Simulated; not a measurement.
# SiC (Moissanite): a point defect seen from the nuclei (Pb on a C site), part 3 of 4

How do the nuclei near a point defect see it? The defect is Pb on a C site in SiC (Moissanite) (cell charge -2), first unrelaxed. The cell is a supercell built from a structure deposited in the COD. Planned: a single point, then a relaxation, then a check of xc, then r2SCAN.

DFT, PBE, plane-wave PAW, default files, scalar-relativistic, as far as a step names no other.

### 4 Settings changed: hamiltonian.xc = revpbe

Edit input.yaml of step 3 so:

```diff
@@ -44,3 +44,3 @@
 hamiltonian:
-  xc: pbe
+  xc: revpbe
   pseudopotentials: { kind: paw }
@@ -51,4 +51,5 @@
   efg: { contact_densities: true }
-relax:
-  f_tol: 0.03
-  max_steps: 40
+  write_density: true
+  write_potential: true
+  elf: true
+  volumetric_format: npy
```

Started as:

```console
$ dft run input.yaml --threads 1 --pin off --max-ram 3072MiB --backend cpu --events-out ev --progress --plain --runs-dir out
```

What it wrote:

```text
Warning: RAYON_NUM_THREADS=1 ignored (pool sized by the plan → 1); use --threads N
Pb: output.efg is read without spin–orbit coupling, which moves field gradients at and beside such atoms by some per cent and up to a factor of two; PAW files take it under magnetization.noncollinear and magnetization.spin_orbit
Engine: dft, aarch64-unknown-linux-gnu
Pseudopotentials: kind: paw
Pseudopotential: Si, paw, valence charge 4, recommended cutoff 420 eV (normal), Si.paw
Pseudopotential: Pb, paw, valence charge 14, recommended cutoff 420 eV (normal), Pb.paw
Pseudopotential: C, paw, valence charge 4, recommended cutoff 420 eV (normal), C.paw
Functional definition: revPBE
  parameter kappa = 1.245
  parameter beta = 0.06672455060314922
  exchange = pbe_x(kappa = kappa, mu = beta*pi^2/3)
  correlation = pbe_c(beta = beta)
Crystal: 32 atoms, lattice volume = 330.912 Å³
Basis set: ecut = 420 eV, 6459 PW (Γ), exchange–correlation on 90×90×144 points (8 copies of the dense FFT grid, shifted against one another)
Bands: 102, of which v1, the nominal top of the filled ones, is band 70 counted from 1 (69 counted from 0)
Symmetry: 6 space group operations
Space group: P3m1 (ITA 156), of the structure as read, at distance tolerance 6.9e-5 Å
k-points: 8 of 32 (time reversal used)
Non-local potential: Si, projectors of the file, l = 0: 2, l = 1: 2, l = 2: 2
Non-local potential: Pb, projectors of the file, l = 0: 2, l = 1: 2, l = 2: 2, l = 3: 2
Non-local potential: C, projectors of the file, l = 0: 2, l = 1: 2, l = 2: 1
PAW form: soft (Blöchl's): semilocal exchange-correlation on the pseudo side does not see the compensation charge
PAW frozen core: Si, regenerated for the run's functional, and the local potential with it (the file was generated under x = pbe(κ = 0.804, μ = 0.2195149727645171), c = pbe(β = 0.06672455060314922))
PAW frozen core: Pb, regenerated for the run's functional, and the local potential with it (the file was generated under x = pbe(κ = 0.804, μ = 0.2195149727645171), c = pbe(β = 0.06672455060314922))
PAW frozen core: C, regenerated for the run's functional, and the local potential with it (the file was generated under x = pbe(κ = 0.804, μ = 0.2195149727645171), c = pbe(β = 0.06672455060314922))
PAW one-centre angular grid: Si, 110 points (default); XC on 64 Gauss nodes
PAW one-centre angular grid: Pb, 590 points (default); XC on 64 Gauss nodes
PAW one-centre angular grid: C, 110 points (default); XC on 64 Gauss nodes
Initial density: superposition of atomic densities (neutral atoms scaled as one to the charged cell's electrons: chi_scale 0, normalization atom), corrected by the library's trained network
Initial wavefunctions: pseudopotential atomic-orbital guess
Functional: x = revpbe(κ = 1.245, μ = 0.2195149727645171), c = pbe(β = 0.06672455060314922)
SCF iter   1: F=—  HF=-25861.265015 eV  |F-HF|=—  |Δ(HF+E_count)|=         —  Δρ=3.09e-2  dr2=2.65e1  ethr=1.77e-3  ⟨swp⟩=9.1  Hψ=4834  notcnv=0  defer=101
preconditioner: auto → Resta (q_TF=auto, 2.364 Å⁻¹)  ε∞=4.7  [insulator: Δε(μ)=0.033 eV  Ē_g=12.551 eV  σ=0.010 eV  W_gap=0.67  n_scr=72 (ndim 8)  ℏωp=24.2 eV  f_vac=0.000  D(μ)=6.90/eV (n_scr^D=36)  ε∞_Penn≈4.7]
SCF iter   2: F=—  HF=-25856.676314 eV  |F-HF|=—  |Δ(HF+E_count)|=    4.59e0  Δρ=1.34e-2  dr2=2.19e0  ethr=1.77e-3  ⟨swp⟩=4.2  Hψ=1504  notcnv=0  defer=178
SCF iter   3: F=—  HF=-25856.054598 eV  |F-HF|=—  |Δ(HF+E_count)|=   6.22e-1  Δρ=5.39e-3  dr2=2.14e-1  ethr=1.56e-3  ⟨swp⟩=5.0  Hψ=1532  notcnv=0  defer=176
SCF iter   4: F=—  HF=-25855.992940 eV  |F-HF|=—  |Δ(HF+E_count)|=   6.17e-2  Δρ=1.94e-3  dr2=6.03e-2  ethr=1.53e-4  ⟨swp⟩=5.6  Hψ=1594  notcnv=0  defer=176
SCF iter   5: F=—  HF=-25855.990843 eV  |F-HF|=—  |Δ(HF+E_count)|=   2.10e-3  Δρ=1.12e-3  dr2=3.81e-2  ethr=4.30e-5  ⟨swp⟩=4.2  Hψ=1103  notcnv=0  defer=182
SCF iter   6: F=—  HF=-25855.988606 eV  |F-HF|=—  |Δ(HF+E_count)|=   2.24e-3  Δρ=4.72e-4  dr2=2.16e-3  ethr=2.72e-5  ⟨swp⟩=3.4  Hψ=849  notcnv=0  defer=182
SCF iter   7: F=—  HF=-25855.988725 eV  |F-HF|=—  |Δ(HF+E_count)|=   1.19e-4  Δρ=1.43e-4  dr2=1.08e-4  ethr=1.54e-6  ⟨swp⟩=3.2  Hψ=1262  notcnv=0  defer=182
SCF iter   8: F=—  HF=-25855.988766 eV  |F-HF|=—  |Δ(HF+E_count)|=   4.06e-5  Δρ=3.65e-5  dr2=4.15e-6  ethr=7.69e-8  ⟨swp⟩=3.1  Hψ=1241  notcnv=0  defer=182
SCF iter   9: F=—  HF=-25855.989033 eV  |F-HF|=—  |Δ(HF+E_count)|=   2.67e-4  Δρ=1.12e-5  dr2=6.84e-7  ethr=2.97e-9  ⟨swp⟩=2.9  Hψ=1516  notcnv=0  defer=182
SCF iter  10: F=—  HF=-25855.989033 eV  |F-HF|=—  |Δ(HF+E_count)|=   1.29e-7  Δρ=3.44e-6  dr2=1.04e-7  ethr=4.89e-10  ⟨swp⟩=3.0  Hψ=1220  notcnv=0  defer=182
SCF iter  11: F=-25855.989033 eV  HF=-25855.989033 eV  |F-HF|=3.49e-8  |Δ(HF+E_count)|=   9.28e-9  Δρ=1.32e-6  dr2=3.94e-8  ethr=7.14e-11  ⟨swp⟩=28.8  Hψ=9940  notcnv=0
SCF 1 converged in 11 iterations: F = -25855.989033 eV  dr2 = 3.94e-8
SCF converged after 11 iterations
Free energy (F): -25855.989033 eV
Harris-Foulkes:  -25855.989033 eV  (|F-HF|=3.49e-8)
Internal energy: -25855.985886 eV  (E = F + TS)
E sigma→0 (E₀):  -25855.987459 eV
Entropy (-TS):   -0.003148 eV (-0.098 meV/atom)
Fermi energy:    13.811885 eV
--- Per-component energies (eV) ---
  E_band       = 516.022667
  E_kinetic    = 2469.658309
  E_local      = -3037.151598  (includes V_loc(G=0)·N_el)
  E_nonlocal   = 1165.280344
  E_hartree    = 1138.025997
  E_xc         = -1905.447943
  E_vxc        = -1877.693441  (∫ρ·V_xc dr)
  E_paw        = -20165.790398  (= ΣΔE_a)
  E_vpaw       = -480.126780  (= ΣTr[D̂ρ^β])
  E_aug_tail   = 0.000261  (compensation charges beyond the density's cutoff)
  E_ewald      = -5520.137737
  E_core_change = -0.423121  (= ΣΔE_core)
  E_smearing   = -0.003148  (= −TS)
  E_closure    = -0.000000  (closes the sum)
  E_deformation_potential = -38.369800  (in the stress; not in F)
  Σ components = -25855.989033   (vs F -25855.989033, Δ=0.00e0)
--- Forces (eV/Å), atoms counted from 1 ---
  atom   1  Si     0.00000000    -0.00000000   -17.67026005
  atom   2  Si     0.00000000    -0.00000000     1.36490239
  atom   3  Si    -0.07849423    -0.04531866     0.69694704
  atom   4  Si     0.09158358     0.05287580     0.92315978
  atom   5  Si     0.00000000     0.09063733     0.69694704
  atom   6  Si    -0.00000000    -0.10575161     0.92315978
  atom   7  Si     0.07849423    -0.04531866     0.69694704
  atom   8  Si    -0.09158358     0.05287580     0.92315978
  atom   9  Si    19.01915740   -10.98071564     8.12008956
  atom  10  Si     0.11502171    -0.06640781     0.94821230
  atom  11  Si     0.00000000    21.96143129     8.12008956
  atom  12  Si     0.00000000     0.13281563     0.94821230
  atom  13  Si   -19.01915740   -10.98071564     8.12008956
  atom  14  Si    -0.11502171    -0.06640781     0.94821230
  atom  15  Si     0.00000000     0.00000000     1.01840676
  atom  16  Si     0.00000000     0.00000000     0.88259076
  atom  17  Pb     0.00000000     0.00000000    -4.25245511
  atom  18  C      0.00000000    -0.00000000    -0.87519403
  atom  19  C      0.21142151     0.12206426    -0.73201679
  atom  20  C     -0.04523005    -0.02611358    -0.89661156
  atom  21  C     -0.00000000    -0.24412853    -0.73201679
  atom  22  C     -0.00000000     0.05222716    -0.89661156
  atom  23  C     -0.21142151     0.12206426    -0.73201679
  atom  24  C      0.04523005    -0.02611358    -0.89661156
  atom  25  C      0.28851465    -0.16657401    -0.54915261
  atom  26  C      0.17694019    -0.10215647    -1.41940245
  atom  27  C      0.00000000     0.33314802    -0.54915261
  atom  28  C      0.00000000     0.20431293    -1.41940245
  atom  29  C     -0.28851465    -0.16657401    -0.54915261
  atom  30  C     -0.17694019    -0.10215647    -1.41940245
  atom  31  C      0.00000000     0.00000000    -0.89249815
  atom  32  C      0.00000000     0.00000000    -0.84917609
  max |Σ_I F_I| component: 7.74e-6 eV/Å
--- Stress (GPa, compression-positive) ---
       37.567697       0.000000       0.000000
        0.000000      37.567697      -0.000000
        0.000000      -0.000000      23.731949
  P = ⅓ Tr σ = 32.9558 GPa (329.558 kbar)
--- PAW observables at the nuclei: V_zz in 10²¹ V/m², potentials from the cell's mean, atoms counted from 1 ---
  atom   1  Si V_zz =    -2.852697   η = 0.0000   by run symmetry: allowed
            electrostatic potential = -1364.157461 V   contact ρ = 12818.842525 e/Å³
  atom   2  Si V_zz =    +1.515653   η = 0.0000   by run symmetry: allowed
            electrostatic potential = -1363.540693 V   contact ρ = 12817.637721 e/Å³
  atom   3  Si V_zz =    +1.736755   η = 0.1484   by run symmetry: allowed
            electrostatic potential = -1363.518859 V   contact ρ = 12817.395408 e/Å³
  atom   4  Si V_zz =    +1.696511   η = 0.0200   by run symmetry: allowed
            electrostatic potential = -1363.525499 V   contact ρ = 12817.493057 e/Å³
  atom   5  Si V_zz =    +1.736755   η = 0.1484   by run symmetry: allowed
            electrostatic potential = -1363.518859 V   contact ρ = 12817.395408 e/Å³
  atom   6  Si V_zz =    +1.696511   η = 0.0200   by run symmetry: allowed
            electrostatic potential = -1363.525499 V   contact ρ = 12817.493057 e/Å³
  atom   7  Si V_zz =    +1.736755   η = 0.1484   by run symmetry: allowed
            electrostatic potential = -1363.518859 V   contact ρ = 12817.395408 e/Å³
  atom   8  Si V_zz =    +1.696511   η = 0.0200   by run symmetry: allowed
            electrostatic potential = -1363.525499 V   contact ρ = 12817.493057 e/Å³
  atom   9  Si V_zz =    -4.718823   η = 0.5539   by run symmetry: allowed
            electrostatic potential = -1364.132906 V   contact ρ = 12819.591544 e/Å³
  atom  10  Si V_zz =    +1.507775   η = 0.0811   by run symmetry: allowed
            electrostatic potential = -1363.531792 V   contact ρ = 12817.309583 e/Å³
  atom  11  Si V_zz =    -4.718823   η = 0.5539   by run symmetry: allowed
            electrostatic potential = -1364.132906 V   contact ρ = 12819.591544 e/Å³
  atom  12  Si V_zz =    +1.507775   η = 0.0811   by run symmetry: allowed
            electrostatic potential = -1363.531792 V   contact ρ = 12817.309583 e/Å³
  atom  13  Si V_zz =    -4.718823   η = 0.5539   by run symmetry: allowed
            electrostatic potential = -1364.132906 V   contact ρ = 12819.591544 e/Å³
  atom  14  Si V_zz =    +1.507775   η = 0.0811   by run symmetry: allowed
            electrostatic potential = -1363.531792 V   contact ρ = 12817.309583 e/Å³
  atom  15  Si V_zz =    +1.783755   η = 0.0000   by run symmetry: allowed
            electrostatic potential = -1363.472940 V   contact ρ = 12817.174318 e/Å³
  atom  16  Si V_zz =    +1.680357   η = 0.0000   by run symmetry: allowed
            electrostatic potential = -1363.515891 V   contact ρ = 12817.455431 e/Å³
  atom  17  Pb V_zz =   +18.795432   η = 0.0000   by run symmetry: allowed
            electrostatic potential = -17479.043196 V   contact ρ = 16542181.022107 e/Å³
  atom  18  C  V_zz =    +0.294567   η = 0.0000   by run symmetry: allowed
            electrostatic potential = -420.003182 V   contact ρ = 868.931166 e/Å³
  atom  19  C  V_zz =    -0.541662   η = 0.5827   by run symmetry: allowed
            electrostatic potential = -420.067792 V   contact ρ = 868.954519 e/Å³
  atom  20  C  V_zz =    +0.210958   η = 0.0352   by run symmetry: allowed
            electrostatic potential = -420.035640 V   contact ρ = 868.865046 e/Å³
  atom  21  C  V_zz =    -0.541662   η = 0.5827   by run symmetry: allowed
            electrostatic potential = -420.067792 V   contact ρ = 868.954519 e/Å³
  atom  22  C  V_zz =    +0.210958   η = 0.0352   by run symmetry: allowed
            electrostatic potential = -420.035640 V   contact ρ = 868.865046 e/Å³
  atom  23  C  V_zz =    -0.541662   η = 0.5827   by run symmetry: allowed
            electrostatic potential = -420.067792 V   contact ρ = 868.954519 e/Å³
  atom  24  C  V_zz =    +0.210958   η = 0.0352   by run symmetry: allowed
            electrostatic potential = -420.035640 V   contact ρ = 868.865046 e/Å³
  atom  25  C  V_zz =    +0.199359   η = 0.4058   by run symmetry: allowed
            electrostatic potential = -420.036773 V   contact ρ = 868.965847 e/Å³
  atom  26  C  V_zz =    -0.226815   η = 0.8229   by run symmetry: allowed
            electrostatic potential = -420.070961 V   contact ρ = 868.969779 e/Å³
  atom  27  C  V_zz =    +0.199359   η = 0.4058   by run symmetry: allowed
            electrostatic potential = -420.036773 V   contact ρ = 868.965847 e/Å³
  atom  28  C  V_zz =    -0.226815   η = 0.8229   by run symmetry: allowed
            electrostatic potential = -420.070961 V   contact ρ = 868.969779 e/Å³
  atom  29  C  V_zz =    +0.199359   η = 0.4058   by run symmetry: allowed
            electrostatic potential = -420.036773 V   contact ρ = 868.965847 e/Å³
  atom  30  C  V_zz =    -0.226815   η = 0.8229   by run symmetry: allowed
            electrostatic potential = -420.070961 V   contact ρ = 868.969779 e/Å³
  atom  31  C  V_zz =    +0.226615   η = 0.0000   by run symmetry: allowed
            electrostatic potential = -420.017677 V   contact ρ = 868.953470 e/Å³
  atom  32  C  V_zz =    +0.209701   η = 0.0000   by run symmetry: allowed
            electrostatic potential = -420.016683 V   contact ρ = 868.903314 e/Å³
--- Band table (eV; the first three rows and the last of 8) ---
  k-point 0: bands = ["-9.8307", "-9.8307", "-9.6520", "-9.0575", "-9.0575", "-5.6075", "-4.2022", "-3.8566", "-2.1561", "-1.6569", "-1.6569", "-1.4898", "-1.0486", "-0.8332", "-0.7839", "-0.7839", "-0.7654", "-0.7654", "-0.2953", "-0.2953", "-0.2436", "1.7962", "1.9076", "1.9076", "2.2361", "2.3206", "2.3206", "2.3233", "2.7216", "2.7216", "2.8368", "4.1429", "4.1429", "4.3010", "5.2063", "5.3025", "5.3025", "6.2739", "6.3897", "7.0816", "7.2539", "7.2539", "7.4774", "7.4774", "7.5585", "7.9192", "8.0865", "8.0865", "8.0952", "8.2065", "8.2065", "8.3926", "8.3926", "8.4403", "8.4403", "8.4978", "8.8558", "9.2305", "9.2305", "9.2351", "9.4867", "9.4867", "9.8102", "9.8102", "10.2066", "10.2066", "11.0490", "11.2003", "11.2003", "13.3443", "13.3443", "13.4078", "13.8426", "13.8426", "13.8818", "13.8961", "13.8961", "14.2549", "14.8446", "14.8446", "15.3475", "15.4918", "15.6747", "15.6747", "15.7948", "15.8177", "15.8177", "15.8959", "16.3822", "16.5653", "17.1090", "17.2340", "17.2340", "17.5519", "17.5519", "17.8042", "17.8622", "17.8622", "17.9728", "17.9728", "18.0206", "18.0206"]
  k-point 1: bands = ["-9.8307", "-9.8307", "-9.6520", "-9.0575", "-9.0575", "-5.5378", "-4.6803", "-2.8619", "-2.5269", "-1.8739", "-1.4342", "-1.4342", "-1.4259", "-1.3807", "-1.3807", "-0.4299", "-0.3638", "-0.3638", "-0.2723", "-0.2505", "-0.2505", "1.8293", "1.8293", "2.0287", "2.2027", "2.2121", "2.2121", "3.1874", "3.1874", "3.2216", "3.3771", "3.3771", "3.3915", "3.4649", "3.6153", "6.5295", "6.5295", "6.5866", "6.5950", "6.5950", "6.7029", "7.2002", "7.4757", "7.4757", "7.4857", "7.5248", "7.5248", "8.3710", "8.3710", "8.4263", "8.4263", "8.4364", "8.7040", "8.7263", "8.8916", "8.8916", "8.9017", "9.0447", "9.0447", "9.2663", "9.4037", "9.4037", "9.5611", "9.7181", "9.7181", "10.3002", "10.3002", "11.1671", "11.1671", "13.6222", "13.6222", "13.6588", "13.6588", "13.6588", "13.7579", "13.8383", "13.8383", "13.9309", "13.9309", "14.1125", "14.4515", "15.6655", "15.8891", "17.0236", "17.0271", "17.0271", "17.1769", "17.1769", "17.2814", "17.3834", "17.3834", "17.4225", "17.4225", "17.5373", "17.5952", "17.5952", "17.6370", "17.6370", "17.7060", "17.7316", "17.7616", "18.4114"]
  k-point 2: bands = ["-9.8315", "-9.8286", "-9.6497", "-9.0583", "-9.0569", "-5.3630", "-3.9779", "-3.5895", "-2.9220", "-2.1407", "-1.8984", "-1.7182", "-1.6396", "-1.3008", "-1.0367", "-0.9467", "-0.9350", "-0.8883", "0.0022", "0.0194", "0.0469", "2.1013", "2.4246", "2.6514", "2.7305", "2.8035", "2.9145", "2.9260", "2.9746", "3.4607", "3.4985", "4.4337", "4.5782", "4.6837", "5.1534", "5.2108", "5.5157", "6.2311", "6.2789", "6.3583", "6.4559", "6.8719", "6.9441", "6.9509", "7.0287", "7.4400", "7.7842", "7.8393", "7.8851", "8.1276", "8.2042", "8.2715", "8.2921", "8.5193", "8.5194", "8.5667", "8.5799", "8.6711", "8.6826", "8.7368", "8.9303", "9.0371", "9.1089", "9.4447", "9.4767", "9.9426", "9.9508", "10.8532", "10.9129", "13.7007", "14.1430", "14.2177", "14.3177", "14.5328", "14.5905", "14.6717", "14.6801", "14.8499", "14.9154", "15.1260", "15.3777", "15.8397", "16.2513", "16.3635", "16.4021", "16.4674", "16.5576", "16.5833", "16.6705", "16.7619", "17.0687", "17.4615", "17.7545", "17.7569", "17.8151", "17.8536", "17.8976", "18.1277", "18.1979", "18.3922", "18.5473", "18.6289"]
  k-point 7: bands = ["-9.8318", "-9.8269", "-9.6475", "-9.0584", "-9.0570", "-4.9239", "-3.8778", "-3.4434", "-2.9580", "-2.8821", "-2.8355", "-1.9035", "-1.7785", "-1.1074", "-0.9285", "-0.9114", "-0.8400", "-0.8327", "-0.7384", "-0.2229", "-0.1079", "2.8147", "2.9195", "3.5336", "3.5733", "3.6229", "3.6923", "3.7547", "3.7780", "3.9740", "4.1321", "4.4109", "4.5894", "5.4413", "5.5017", "5.5237", "5.5822", "5.7716", "5.8715", "5.8778", "5.9382", "6.3370", "6.3857", "6.7052", "6.7324", "6.9795", "7.0572", "7.0658", "7.1294", "7.3730", "7.4649", "7.4998", "7.5459", "8.2151", "8.2461", "8.3133", "8.3683", "8.4415", "8.4562", "8.6226", "8.6637", "9.3429", "9.4055", "9.4315", "9.4518", "9.5678", "9.6942", "10.0102", "10.2936", "14.1890", "14.3452", "14.7990", "15.0022", "15.0379", "15.1007", "15.6068", "15.8036", "15.8389", "15.8673", "15.9622", "16.0579", "16.3163", "16.4073", "16.5920", "16.6668", "16.7118", "16.7467", "16.8672", "17.0845", "17.2747", "17.3584", "17.3928", "17.5812", "17.8495", "17.8706", "17.9886", "18.1371", "18.4347", "18.5008", "18.6084", "18.6623", "18.9240"]
--- Löwdin populations: 32 sites ---
  site symbol       q [e]
     0     Si      3.1259
     1     Si      3.0026
     2     Si      3.0048
     3     Si      2.9858
     4     Si      3.0048
     5     Si      2.9858
     6     Si      3.0048
     7     Si      2.9858
     8     Si      3.1249
     9     Si      2.9846
    10     Si      3.1249
    11     Si      2.9846
    12     Si      3.1249
    13     Si      2.9846
    14     Si      3.0060
    15     Si      2.9820
    16     Pb     14.2128
    17      C      5.0334
    18      C      5.0277
    19      C      5.0322
    20      C      5.0277
    21      C      5.0322
    22      C      5.0277
    23      C      5.0322
    24      C      5.0321
    25      C      5.0328
    26      C      5.0321
    27      C      5.0328
    28      C      5.0321
    29      C      5.0328
    30      C      5.0364
    31      C      5.0299
  spilling = 0.013546 (of n_electrons = 140.000000)
```

Run time: 64 s. Hardware: 1 thread of Arm Neoverse V1, shared host; peak memory 0.67 GiB.

At the end: no gap over 0.1 eV on the mesh, largest force 23.415 eV/Å, pressure 33.0 GPa.

What changed since step 2 (V_zz in 10²¹ V/m²; 9 of 16 rows, with the four largest changes of size):

| site | atoms | V_zz, PBE | V_zz, xc revpbe | η, PBE | η, xc revpbe |
| --- | --- | --- | --- | --- | --- |
| Pb | 17 | 18.71 | 18.80 | 0.00 | 0.00 |
| Si9 | 9, 11, 13 | -4.76 | -4.72 | 0.55 | 0.55 |
| Si1 | 1 | -2.89 | -2.85 | 0.00 | 0.00 |
| C19 | 19, 21, 23 | -0.55 | -0.54 | 0.57 | 0.58 |
| C25 | 25, 27, 29 | 0.20 | 0.20 | 0.43 | 0.41 |
| C26 | 26, 28, 30 | -0.23 | -0.23 | 0.80 | 0.82 |
| Si2 | 2 | 1.52 | 1.52 | 0.00 | 0.00 |
| Si15 | 15 | 1.78 | 1.78 | 0.00 | 0.00 |
| Si3 | 3, 5, 7 | 1.74 | 1.74 | 0.15 | 0.15 |

The sizes of the gradients above 0.15 moved by 0.4 % in the median, 1.6 % at the site that moves most (small gradients counted from 0.15; C32, 0.206 to 0.210).

Density in a lattice plane of the grid's cell (edges 6.15 and 10.10 Å, at 0.333 of the third edge), which holds Si and Pb and C.

Values in e/Å³, 12 rows by 8 columns:
```
0.40 0.29 0.34 0.43 0.39 0.28 0.33 0.43
0.18 0.13 0.14 0.20 0.18 0.13 0.14 0.21
0.46 1.05 0.85 0.34 0.46 1.05 0.85 0.34
0.39 1.65 1.20 0.26 0.41 1.64 1.21 0.25
0.18 0.62 0.45 0.12 0.18 0.61 0.45 0.12
0.46 0.13 0.32 0.41 0.45 0.14 0.32 0.41
0.40 0.29 0.34 0.43 0.40 0.28 0.33 0.43
0.23 0.23 0.22 0.23 0.18 0.12 0.14 0.21
0.78 2.88 1.81 0.55 0.47 1.04 0.85 0.39
0.75 6.34 3.47 0.46 0.43 1.62 1.21 0.30
0.29 1.01 0.75 0.18 0.19 0.62 0.46 0.14
0.47 0.13 0.33 0.42 0.46 0.13 0.31 0.42
```
Columns run along the first of these edges and rows up along the second, over one cell in 8 and 12 even steps from the bottom left corner. Atoms in the plane (fractional): Si at (0.17, 0.00), Si at (0.17, 0.50), Si at (0.67, 0.00), Si at (0.67, 0.50), Pb at (0.17, 0.19), C at (0.17, 0.69), C at (0.67, 0.19), C at (0.67, 0.69).

ELF in the same plane.

Ten even steps from ' ' (0.01) to '@' (0.91):
```
%%**..--##%%##%%**..--######
++==----++++++++==::--++++**
::..    ..--==::..    ..--==
--======--------========----
%%%%####%%**==##%%####%%**--
%%%%..==@@##==%%%%..--%%##==
++%%######==::++%%**####==::
::##@@@@**..  ::##@@@@**..  
----======--::--========--::
%%==--::**##**##==--::**##**
%%##::--%%%%##%%**..--##%%##
++==::--==++++++==::--++++++
::........--==::..    ..----
++======++++----======------
##--..::==##==##%%####%%++++
++..    --**++##%%..--%%**++
==::  ..--++::++##**####----
==++++++++--  ::##@@@@**....
--++++++++--::--==++====--::
##----::++##**%%==--::**##**
```
Columns run along the first of these edges and rows up along the second, over one cell in 14 and 20 even steps from the bottom left corner. Atoms in the plane (fractional): Si at (0.17, 0.00), Si at (0.17, 0.50), Si at (0.67, 0.00), Si at (0.67, 0.50), Pb at (0.17, 0.19), C at (0.17, 0.69), C at (0.67, 0.19), C at (0.67, 0.69).

Both are smooth fields of the valence electrons: close to the nuclei they are not physical.

The highest ELF values outside the cores: 0.93 on the C–Si line, 0.9 Å from C; 0.75 on the Si–Pb line, 0.8 Å from Si.

(Continued in part 4 of 4.)
